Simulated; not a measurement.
# TiNi: further runs on the relaxed cell, part 2 of 4

This session takes TiNi and sets out to relax it again with other functionals.

DFT PBE, scalar-relativistic, plane waves, PAW. Steps at another level of theory say so in their titles or inputs.

## 3. Relaxing with PBE+D3(BJ)

Input file input.yaml:

```yaml
crystal:
  lattice:
    - [2.9207982306, 0.0, -0.2548600331]
    - [0.0, 4.0151764851, 0.0]
    - [-1.0614170442, 0.0, 4.8142969079]
  atoms:
    - { symbol: Ti, position: [0.3565033068, 0.75, 0.7141726799] }
    - { symbol: Ti, position: [0.6434966932, 0.25, 0.2858273201] }
    - { symbol: Ni, position: [0.9144301652, 0.25, 0.8297181499] }
    - { symbol: Ni, position: [0.0855698348, 0.75, 0.1702818501] }
basis:
  ecutwfc: 420
kpoints:
  mp_grid: { grid: [14, 10, 10] }
hamiltonian:
  xc: pbe
  dispersion: d3bj
scf:
  occupations: { method: gaussian, width: 0.1 }
output:
  forces: true
  stress: true
  eigenvalues: true
relax:
  adjacent_minimum: "off"
  f_tol: 0.005
  max_steps: 50
  cell: { stress_tol: 0.05 }
```

The run is started by

```
> dft run input.yaml --threads 2 --pin off --max-ram 5120MiB --backend cpu --events-out ev --progress --plain --runs-dir out
```

The log of the run:

```text
Warning: RAYON_NUM_THREADS=2 ignored (pool sized by the plan → 2); use --threads N
Engine: dft, x86_64-unknown-linux-gnu
Pseudopotentials: kind: paw
Pseudopotential: Ti, paw, valence charge 12, recommended cutoff 420 eV (normal), Ti.paw
Pseudopotential: Ni, paw, valence charge 18, recommended cutoff 420 eV (normal), Ni.paw
Functional definition: PBE
  parameter kappa = 0.804
  parameter beta = 0.06672455060314922
  exchange = pbe_x(kappa = kappa, mu = beta*pi^2/3)
  correlation = pbe_c(beta = beta)
Crystal: 4 atoms, lattice volume = 55.374 Å³
Basis set: ecut = 420 eV, 1083 PW (Γ), exchange–correlation on 40×54×72 points (8 copies of the dense FFT grid, shifted against one another)
Bands: 36, of which v1, the nominal top of the filled ones, is band 30 counted from 1 (29 counted from 0)
Symmetry: 4 space group operations
Space group: P21/m (ITA 11), of the structure as read, at distance tolerance 3.8e-5 Å
k-points: 432 of 1400
Non-local potential: Ti, projectors of the file, l = 0: 3, l = 1: 2, l = 2: 3, l = 3: 1
Non-local potential: Ni, projectors of the file, l = 0: 3, l = 1: 2, l = 2: 3, l = 3: 1
PAW form: soft (Blöchl's): semilocal exchange-correlation on the pseudo side does not see the compensation charge
PAW one-centre angular grid: Ti, 590 points (default); XC on 64 Gauss nodes
PAW one-centre angular grid: Ni, 590 points (default); XC on 64 Gauss nodes
Initial density: superposition of atomic densities (neutral atoms: chi_scale 0, normalization atom), corrected by the library's trained network
Initial wavefunctions: pseudopotential atomic-orbital guess
Functional: x = pbe(κ = 0.804, μ = 0.2195149727645171), c = pbe(β = 0.06672455060314922)
SCF iter   1: F=—  HF=-16682.586080 eV  |F-HF|=—  |Δ(HF+E_count)|=         —  Δρ=7.64e-3  dr2=2.07e-2  ethr=1.77e-3  ⟨swp⟩=3.4  Hψ=47040  notcnv=0
preconditioner: auto → Kerker (q_TF=auto, 2.765 Å⁻¹)  [metal: Δε(μ)=0.006 eV  Ē_g=3.697 eV  σ=0.100 eV  W_gap=0.04  n_scr=22 (ndim 8)  ℏωp=26.4 eV  f_vac=0.000  D(μ)=2.04/eV (n_scr^D=12)]
SCF iter   2: F=—  HF=-16682.582231 eV  |F-HF|=—  |Δ(HF+E_count)|=   3.85e-3  Δρ=3.70e-3  dr2=7.25e-3  ethr=3.45e-5  ⟨swp⟩=2.0  Hψ=23223  notcnv=0
SCF iter   3: F=—  HF=-16682.580804 eV  |F-HF|=—  |Δ(HF+E_count)|=   1.43e-3  Δρ=1.09e-3  dr2=8.31e-4  ethr=1.21e-5  ⟨swp⟩=2.4  Hψ=22941  notcnv=0
SCF iter   4: F=—  HF=-16682.580674 eV  |F-HF|=—  |Δ(HF+E_count)|=   1.30e-4  Δρ=7.91e-4  dr2=3.02e-4  ethr=1.39e-6  ⟨swp⟩=2.0  Hψ=21280  notcnv=0
SCF iter   5: F=—  HF=-16682.580636 eV  |F-HF|=—  |Δ(HF+E_count)|=   3.85e-5  Δρ=8.36e-5  dr2=5.05e-6  ethr=5.03e-7  ⟨swp⟩=2.3  Hψ=19998  notcnv=0
SCF iter   6: F=—  HF=-16682.580603 eV  |F-HF|=—  |Δ(HF+E_count)|=   3.25e-5  Δρ=4.56e-5  dr2=7.25e-7  ethr=8.42e-9  ⟨swp⟩=2.0  Hψ=22484  notcnv=0
SCF iter   7: F=-16682.580603 eV  HF=-16682.580603 eV  |F-HF|=6.79e-8  |Δ(HF+E_count)|=   4.61e-8  Δρ=1.38e-5  dr2=6.16e-8  ethr=1.67e-10  ⟨swp⟩=5.7  Hψ=63045  notcnv=0
SCF 1 converged in 7 iterations: F = -16682.580603 eV  dr2 = 6.16e-8
relax step   1: F+E_penalty+E_count = -16682.58060328 eV  Δ(F+E_penalty+E_count) = +0.000e0 eV  max|allowed force component| = 1.197e-2 eV/Å  Δτ_max = 0.0000 Å  P = -6.391 GPa  Ω = 55.374 Å³  (7 SCF iters, dr2 threshold 1.00e-7 eV, accepted)
Crystal: 4 atoms, lattice volume = 53.035 Å³
Basis set: ecut = 420 eV, 1055 PW (Γ), exchange–correlation on 40×54×72 points (8 copies of the dense FFT grid, shifted against one another)
Initial density: handed on by an earlier stage of this run
Initial wavefunctions: those handed on with the density
iter 1 solved again at ethr=2.05e-4 eV; its pass at ethr=3.10e-3 eV (dr2=1.23e-1 eV) is discarded
SCF iter   1: F=—  HF=-16682.638067 eV  |F-HF|=—  |Δ(HF+E_count)|=         —  Δρ=1.61e-2  dr2=1.24e-1  ethr=2.05e-4  ⟨swp⟩=1.0  Hψ=73372  notcnv=0
preconditioner: auto → Kerker (q_TF=auto, 2.785 Å⁻¹)  [metal: Δε(μ)=0.004 eV  Ē_g=3.821 eV  σ=0.100 eV  W_gap=0.02  n_scr=18 (ndim 8)  ℏωp=27.0 eV  f_vac=0.000  D(μ)=2.03/eV (n_scr^D=12)]
SCF iter   2: F=—  HF=-16682.630432 eV  |F-HF|=—  |Δ(HF+E_count)|=   7.64e-3  Δρ=4.50e-3  dr2=1.58e-2  ethr=2.05e-4  ⟨swp⟩=1.8  Hψ=16189  notcnv=0
SCF iter   3: F=—  HF=-16682.628949 eV  |F-HF|=—  |Δ(HF+E_count)|=   1.48e-3  Δρ=1.75e-3  dr2=2.51e-3  ethr=2.63e-5  ⟨swp⟩=1.1  Hψ=15585  notcnv=0
SCF iter   4: F=—  HF=-16682.628756 eV  |F-HF|=—  |Δ(HF+E_count)|=   1.94e-4  Δρ=5.54e-4  dr2=1.40e-4  ethr=4.19e-6  ⟨swp⟩=1.7  Hψ=18951  notcnv=0
SCF iter   5: F=—  HF=-16682.628696 eV  |F-HF|=—  |Δ(HF+E_count)|=   5.97e-5  Δρ=9.53e-5  dr2=6.33e-6  ethr=2.34e-7  ⟨swp⟩=2.0  Hψ=26500  notcnv=0
SCF iter   6: F=—  HF=-16682.628695 eV  |F-HF|=—  |Δ(HF+E_count)|=   9.79e-7  Δρ=2.75e-5  dr2=7.13e-7  ethr=1.05e-8  ⟨swp⟩=2.0  Hψ=23092  notcnv=0
SCF iter   7: F=-16682.628695 eV  HF=-16682.628695 eV  |F-HF|=3.35e-8  |Δ(HF+E_count)|=   1.75e-7  Δρ=1.04e-5  dr2=4.85e-8  ethr=6.67e-10  ⟨swp⟩=5.4  Hψ=66338  notcnv=0
SCF 2 converged in 7 iterations: F = -16682.628695 eV  dr2 = 4.85e-8
relax step   2: F+E_penalty+E_count = -16682.62869482 eV  Δ(F+E_penalty+E_count) = -4.809e-2 eV  max|allowed force component| = 6.616e-2 eV/Å  Δτ_max = 0.0192 Å  P = -0.044 GPa  Ω = 53.035 Å³  energy of the carried Pulay correction = +4.981e-4 eV  (7 SCF iters, dr2 threshold 4.00e-7 eV, accepted)
Crystal: 4 atoms, lattice volume = 53.051 Å³
Basis set: ecut = 420 eV, 1051 PW (Γ), exchange–correlation on 40×54×72 points (8 copies of the dense FFT grid, shifted against one another)
iter 1 solved again at ethr=2.87e-6 eV; its pass at ethr=3.10e-3 eV (dr2=1.72e-3 eV) is discarded
SCF iter   1: F=—  HF=-16682.629608 eV  |F-HF|=—  |Δ(HF+E_count)|=         —  Δρ=1.41e-3  dr2=1.70e-3  ethr=2.87e-6  ⟨swp⟩=2.3  Hψ=69168  notcnv=0
preconditioner: auto → Kerker (q_TF=auto, 2.785 Å⁻¹)  [metal: Δε(μ)=0.010 eV  Ē_g=3.867 eV  σ=0.100 eV  W_gap=0.06  n_scr=22 (ndim 8)  ℏωp=27.0 eV  f_vac=0.000  D(μ)=1.96/eV (n_scr^D=12)]
SCF iter   2: F=—  HF=-16682.629464 eV  |F-HF|=—  |Δ(HF+E_count)|=   1.44e-4  Δρ=6.75e-4  dr2=5.41e-4  ethr=2.83e-6  ⟨swp⟩=1.0  Hψ=15552  notcnv=0
SCF iter   3: F=—  HF=-16682.629367 eV  |F-HF|=—  |Δ(HF+E_count)|=   9.76e-5  Δρ=2.43e-4  dr2=4.37e-5  ethr=9.01e-7  ⟨swp⟩=2.1  Hψ=21004  notcnv=0
SCF iter   4: F=—  HF=-16682.629320 eV  |F-HF|=—  |Δ(HF+E_count)|=   4.68e-5  Δρ=1.13e-4  dr2=4.77e-6  ethr=7.28e-8  ⟨swp⟩=2.0  Hψ=21741  notcnv=0
iter 5 did not close the SCF: its close was put off for the readings that it lacked (scf_convergence_deferred on its scf_iter line)
SCF iter   5: F=-16682.629319 eV  HF=-16682.629319 eV  |F-HF|=1.57e-7  |Δ(HF+E_count)|=   7.17e-7  Δρ=2.04e-5  dr2=2.33e-7  ethr=7.95e-9  ⟨swp⟩=2.1  Hψ=21257  notcnv=0
SCF iter   6: F=-16682.629319 eV  HF=-16682.629319 eV  |F-HF|=9.54e-9  |Δ(HF+E_count)|=   4.02e-8  Δρ=5.89e-6  dr2=2.13e-8  ethr=3.89e-10  ⟨swp⟩=3.1  Hψ=59990  notcnv=0
SCF 3 converged in 6 iterations: F = -16682.629319 eV  dr2 = 2.13e-8
relax step   3: F+E_penalty+E_count = -16682.62931922 eV  Δ(F+E_penalty+E_count) = -6.244e-4 eV  max|allowed force component| = 3.057e-3 eV/Å  Δτ_max = 0.0075 Å  P = -0.007 GPa  Ω = 53.051 Å³  energy of the carried Pulay correction = +4.945e-4 eV  (6 SCF iters, dr2 threshold 2.74e-7 eV, accepted)
Crystal: 4 atoms, lattice volume = 53.050 Å³
iter 1 solved again at ethr=2.52e-9 eV; its pass at ethr=3.10e-3 eV (dr2=1.51e-6 eV) is discarded
SCF iter   1: F=—  HF=-16682.629361 eV  |F-HF|=—  |Δ(HF+E_count)|=         —  Δρ=5.62e-5  dr2=1.65e-6  ethr=2.52e-9  ⟨swp⟩=2.0  Hψ=70196  notcnv=0
preconditioner: auto → Kerker (q_TF=auto, 2.785 Å⁻¹)  [metal: Δε(μ)=0.010 eV  Ē_g=3.863 eV  σ=0.100 eV  W_gap=0.06  n_scr=22 (ndim 8)  ℏωp=27.0 eV  f_vac=0.000  D(μ)=1.97/eV (n_scr^D=12)]
SCF iter   2: F=—  HF=-16682.629324 eV  |F-HF|=—  |Δ(HF+E_count)|=   3.64e-5  Δρ=2.92e-5  dr2=4.93e-7  ethr=2.52e-9  ⟨swp⟩=1.0  Hψ=15552  notcnv=0
SCF iter   3: F=—  HF=-16682.629324 eV  |F-HF|=—  |Δ(HF+E_count)|=   8.20e-8  Δρ=4.76e-6  dr2=1.47e-8  ethr=8.21e-10  ⟨swp⟩=1.6  Hψ=16604  notcnv=0
iter 4 did not close the SCF: its close was put off for the readings that it lacked (scf_convergence_deferred on its scf_iter line)
SCF iter   4: F=-16682.629324 eV  HF=-16682.629324 eV  |F-HF|=2.68e-9  |Δ(HF+E_count)|=   3.87e-9  Δρ=2.92e-6  dr2=3.00e-9  ethr=2.44e-11  ⟨swp⟩=2.2  Hψ=27973  notcnv=0
iter 5 did not close the SCF: its close was put off for the readings that it lacked (scf_convergence_deferred on its scf_iter line)
SCF iter   5: F=-16682.629324 eV  HF=-16682.629324 eV  |F-HF|=7.31e-10  |Δ(HF+E_count)|=  1.49e-10  Δρ=1.58e-6  dr2=7.60e-10  ethr=5.00e-12  ⟨swp⟩=2.0  Hψ=21688  notcnv=0
SCF iter   6: F=-16682.629324 eV  HF=-16682.629324 eV  |F-HF|=2.18e-11  |Δ(HF+E_count)|=  1.06e-10  Δρ=3.44e-7  dr2=4.47e-11  ethr=1.27e-12  ⟨swp⟩=2.0  Hψ=46392  notcnv=0
SCF 4 converged in 6 iterations: F = -16682.629324 eV  dr2 = 4.47e-11
relax step   4: F+E_penalty+E_count = -16682.62932414 eV  Δ(F+E_penalty+E_count) = -4.922e-6 eV  max|allowed force component| = 1.745e-3 eV/Å  Δτ_max = 0.0002 Å  P = +0.001 GPa  Ω = 53.050 Å³  energy of the carried Pulay correction = +4.947e-4 eV  (6 SCF iters, dr2 threshold 8.62e-9 eV, accepted)
Initial wavefunctions: pseudopotential atomic-orbital guess (no wavefunctions were taken with the density)
iter 1 solved again at ethr=2.60e-8 eV; its pass at ethr=3.10e-3 eV (dr2=1.56e-5 eV) is discarded
SCF iter   1: F=—  HF=-16682.628784 eV  |F-HF|=—  |Δ(HF+E_count)|=         —  Δρ=6.00e-5  dr2=2.64e-7  ethr=2.60e-8  ⟨swp⟩=3.0  Hψ=95233  notcnv=0
preconditioner: auto → Kerker (q_TF=auto, 2.785 Å⁻¹)  [metal: Δε(μ)=0.010 eV  Ē_g=3.862 eV  σ=0.100 eV  W_gap=0.06  n_scr=22 (ndim 8)  ℏωp=27.0 eV  f_vac=0.000  D(μ)=1.97/eV (n_scr^D=12)]
SCF iter   2: F=—  HF=-16682.628746 eV  |F-HF|=—  |Δ(HF+E_count)|=   3.79e-5  Δρ=4.85e-5  dr2=6.29e-7  ethr=4.40e-10  ⟨swp⟩=2.0  Hψ=28550  notcnv=0
SCF iter   3: F=—  HF=-16682.628746 eV  |F-HF|=—  |Δ(HF+E_count)|=   1.73e-8  Δρ=1.37e-5  dr2=4.04e-8  ethr=4.40e-10  ⟨swp⟩=2.3  Hψ=19343  notcnv=0
SCF iter   4: F=—  HF=-16682.628746 eV  |F-HF|=—  |Δ(HF+E_count)|=   9.16e-9  Δρ=3.09e-6  dr2=9.65e-10  ethr=6.74e-11  ⟨swp⟩=2.0  Hψ=21253  notcnv=0
SCF iter   5: F=—  HF=-16682.628746 eV  |F-HF|=—  |Δ(HF+E_count)|=   1.88e-9  Δρ=1.10e-6  dr2=3.23e-10  ethr=1.61e-12  ⟨swp⟩=2.0  Hψ=23806  notcnv=0
SCF iter   6: F=-16682.628746 eV  HF=-16682.628746 eV  |F-HF|=1.46e-11  |Δ(HF+E_count)|=  7.64e-11  Δρ=2.95e-7  dr2=2.44e-11  ethr=1.00e-12  ⟨swp⟩=3.1  Hψ=58843  notcnv=0
SCF 5 converged in 6 iterations: F = -16682.628746 eV  dr2 = 2.44e-11
relax step   5: F+E_penalty+E_count = -16682.62874643 eV  Δ(F+E_penalty+E_count) = +5.777e-4 eV  max|allowed force component| = 1.840e-3 eV/Å  Δτ_max = 0.0000 Å  P = +0.018 GPa  Ω = 53.050 Å³  stress off target by 3.32e-2 GPa  SCF on the basis re-selected at this cell (its energy is not comparable with the rows above)  (6 SCF iters)
basis re-selected at this cell: Δ(F+E_penalty+E_count) = +5.777e-4 eV, ΔP = +0.017 GPa vs the last step (what re-selecting the basis moved, of the pressure what is left beyond the Pulay correction that the steps carried, after the strain that the cell walked since its last selection, with what the two solves' SCF thresholds leave and, on support functions, any second-order correction that the steps lacked; it is no measure of the basis error at this ecutwfc). This SCF's stress stands 3.32e-2 GPa from its target on what of the cell is left free (relax.cell.stress_tol is 5.00e-2 GPa) and its largest allowed force component is 1.84e-3 eV/Å (relax.f_tol is 5.00e-3 eV/Å): within both
SCF converged after 6 iterations
Free energy (F): -16682.628746 eV
Harris-Foulkes:  -16682.628746 eV  (|F-HF|=1.46e-11)
Internal energy: -16682.618873 eV  (E = F + TS)
E sigma→0 (E₀):  -16682.623810 eV
Entropy (-TS):   -0.009873 eV (-2.468 meV/atom)
Fermi energy:    16.508951 eV
--- Per-component energies (eV) ---
  E_band       = -891.919390
  E_kinetic    = 1115.484724
  E_local      = -9383.637419  (includes V_loc(G=0)·N_el)
  E_nonlocal   = 1277.782947
  E_hartree    = 3974.496674
  E_xc         = -368.215474
  E_vxc        = -467.511328  (∫ρ·V_xc dr)
  E_paw        = -5349.225205  (= ΣΔE_a)
  E_vpaw       = -1383.032379  (= ΣTr[D̂ρ^β])
  E_aug_tail   = 0.001299  (compensation charges beyond the density's cutoff)
  E_ewald      = -7947.041322
  E_disp       = -2.265099  (pairwise vdW)
  E_smearing   = -0.009873  (= −TS)
  E_closure    = -0.000000  (closes the sum)
  Σ components = -16682.628746   (vs F -16682.628746, Δ=0.00e0)
--- Forces (eV/Å), atoms counted from 1 ---
  atom   1  Ti    -0.00011790    -0.00000000    -0.00184036
  atom   2  Ti     0.00011790     0.00000000     0.00184036
  atom   3  Ni    -0.00016949    -0.00000000    -0.00136218
  atom   4  Ni     0.00016949     0.00000000     0.00136218
  max |Σ_I F_I| component: 2.17e-19 eV/Å
--- Stress (GPa, compression-positive) ---
        0.033112      -0.000000      -0.001591
       -0.000000       0.026988       0.000000
       -0.001591       0.000000      -0.004987
  P = ⅓ Tr σ = 0.0184 GPa (0.184 kbar)
--- Band table (eV; the first three rows and the last of 432) ---
  k-point 0: bands = ["-87.1558", "-87.1475", "-47.6169", "-47.5651", "-47.5645", "-47.5348", "-47.4728", "-47.4647", "-40.4535", "-40.4136", "-16.7923", "-16.7505", "-16.6472", "-16.5749", "-16.5318", "-16.4939", "8.7075", "12.2840", "12.6579", "12.6976", "12.9275", "13.9013", "14.1727", "14.4088", "14.4564", "14.5495", "14.7919", "14.8045", "15.8266", "16.6023", "17.0187", "17.0551", "18.0679", "18.2984", "18.5680", "18.8870"]
  k-point 1: bands = ["-87.1558", "-87.1475", "-47.6169", "-47.5650", "-47.5645", "-47.5349", "-47.4728", "-47.4647", "-40.4527", "-40.4141", "-16.7901", "-16.7473", "-16.6495", "-16.5796", "-16.5324", "-16.4932", "8.7868", "12.3133", "12.5787", "12.7339", "12.9016", "13.8880", "14.1145", "14.4189", "14.4225", "14.5688", "14.7679", "14.7873", "15.8086", "16.5912", "17.0025", "17.0710", "17.7768", "18.3391", "18.6248", "18.8943"]
  k-point 2: bands = ["-87.1558", "-87.1475", "-47.6168", "-47.5649", "-47.5646", "-47.5353", "-47.4729", "-47.4647", "-40.4505", "-40.4157", "-16.7839", "-16.7380", "-16.6559", "-16.5931", "-16.5338", "-16.4916", "9.0194", "12.2431", "12.4801", "12.8385", "12.8468", "13.8561", "13.9641", "14.3302", "14.4556", "14.6095", "14.6579", "14.7688", "15.7729", "16.5725", "16.9216", "17.1178", "17.4294", "18.4390", "18.7813", "18.8170"]
  k-point 431: bands = ["-87.1502", "-87.1502", "-47.6000", "-47.6000", "-47.5367", "-47.5367", "-47.4918", "-47.4918", "-40.3840", "-40.3840", "-16.9303", "-16.9303", "-16.6817", "-16.6817", "-16.6103", "-16.6103", "12.4049", "12.4049", "12.7783", "12.7783", "13.7400", "13.7400", "13.8357", "13.8357", "14.6027", "14.6027", "15.6948", "15.6948", "16.1874", "16.1874", "16.5359", "16.5359", "17.2065", "17.2065", "19.0175", "19.0175"]
--- Relaxed structure (4 steps of the walk, 4 accepted, 1 SCFs on fresh bases) ---
  F+E_penalty+E_count = -16682.62874643 eV   max|allowed force component| = 1.840e-3 eV/Å   (the final SCF, on the basis selected at the relaxed cell)
  cell:  # Å, volume = 53.0502 Å³
    - [2.8561187147072467, -1.2536737402046687e-18, -0.24921398851077003]
    - [-7.180722373851936e-19, 3.98503333524626, 1.1521528760483776e-17]
    - [-1.0341095872504655, 1.4004424115919033e-17, 4.751226588670009]
  atoms:
    - { symbol: Ti, position: [0.3552695183588854, 0.75, 0.7117134641614679] }
    - { symbol: Ti, position: [0.6447304816411144, 0.25, 0.28828653583853187] }
    - { symbol: Ni, position: [0.9141412755756644, 0.25, 0.8292435257225296] }
    - { symbol: Ni, position: [0.08585872442433538, 0.75, 0.1707564742774703] }
```

Wall time 2 min (2 threads of Intel Xeon at 2.70GHz, shared host); peak memory 0.91 GiB.

The steps of the relaxation:

```
step  E - E(step 1) (eV/cell)  largest force component (eV/Å)  pressure (GPa)  volume (Å³)
   1                   0.0000                          0.0120           -6.39        55.37
   2                  -0.0481                          0.0662           -0.04        53.03
   3                  -0.0487                          0.0031           -0.01        53.05
   4                  -0.0487                          0.0017            0.00        53.05
   5                  -0.0481                          0.0018            0.02        53.05
```

Step 1 is the start. Step 5 repeats the geometry before it on a plane-wave basis chosen anew for that cell, so its energy need not be comparable with the rows above.

|  | before | after | change |
| --- | --- | --- | --- |
| a (Å) | 2.932 | 2.867 | -2.2 % |
| b (Å) | 4.015 | 3.985 | -0.8 % |
| c (Å) | 4.930 | 4.862 | -1.4 % |
| β (°) | 107.42 | 107.27 | -0.1 % |
| volume (Å³/atom) | 13.84 | 13.26 | -4.2 % |
| shortest distance (Å) | 2.544 | 2.512 | -1.3 % |
| space group (0.01 Å) | P2_1/m | P2_1/m | same |

Forces and stress were held to the start's 4 operations: a distortion of lower symmetry was not tested.

(Part 2 of 4 ends here.)
